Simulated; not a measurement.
# BAs: the cost of one run

Computed with an electronic-structure code (DFT PBEsol, scalar-relativistic, plane waves, PAW, unless a step's input says otherwise).

### 1 The starting structure

Symmetry: R3m, No. 160, trigonal system. Conventional cell: a = 2.502 Å, b = 2.502 Å, c = 10.119 Å, α = 90.00°, β = 90.00°, γ = 120.00°. Around B (site symmetry 3m) lie 3 N at 1.44 Å. Around N (site symmetry 3m) lie 3 B at 1.44 Å.

Coordinates:

```cif
data_structure
_symmetry_space_group_name_H-M 'P 1'
_symmetry_Int_Tables_number 1
_cell_length_a 3.6693
_cell_length_b 3.6693
_cell_length_c 3.6693
_cell_angle_alpha 39.872
_cell_angle_beta 39.872
_cell_angle_gamma 39.872
_cell_volume 18.29
loop_
_atom_site_label
_atom_site_type_symbol
_atom_site_fract_x
_atom_site_fract_y
_atom_site_fract_z
_atom_site_occupancy
B1 B 0.99967 0.99967 0.99967 1
N1 N 0.33276 0.33276 0.33276 1
```

The structure comes from the Materials Project (structure only).

### 2 One element swapped, cell strained: N → As, first probe

Against the listed cell: As takes all sites of N, and lengths are scaled by 1.186 as a first guess of the size; strain xx, yy, zz, yz, xz, xy = -3.7, -3.7, -0.7, +0.0, +0.0, +0.0 %; atoms moved by 0.15 Å root mean square, at most 0.15 Å.

The input, input.yaml:

```yaml
crystal:
  lattice:
    - [1.4292889511, 0.8252003607, 3.9732497036]
    - [-1.4292889511, 0.8252003607, 3.9732497036]
    - [0.0, -1.6504007215, 3.9732497036]
  atoms:
    - { symbol: B, position: [1.0144950875, 1.0144950875, 1.0144950875] }
    - { symbol: As, position: [0.3179379125, 0.3179379125, 0.3179379125] }
basis:
  ecutwfc: 420
kpoints:
  mp_grid: { grid: [9, 9, 9] }
hamiltonian:
  xc: pbesol
scf:
  occupations: { method: gaussian, width: 0.1 }
output:
  forces: true
  stress: true
  eigenvalues: true
```

Command:

```
$ dft run input.yaml --threads 1 --pin off --max-ram 1331MiB --backend cpu --events-out ev --progress --plain --runs-dir out
```

**Question.** How long does this run take on 1 thread of an x86-64 CPU, shared host, and how much memory does it need?

About 5.7 s, with a peak of 0.34 GiB.
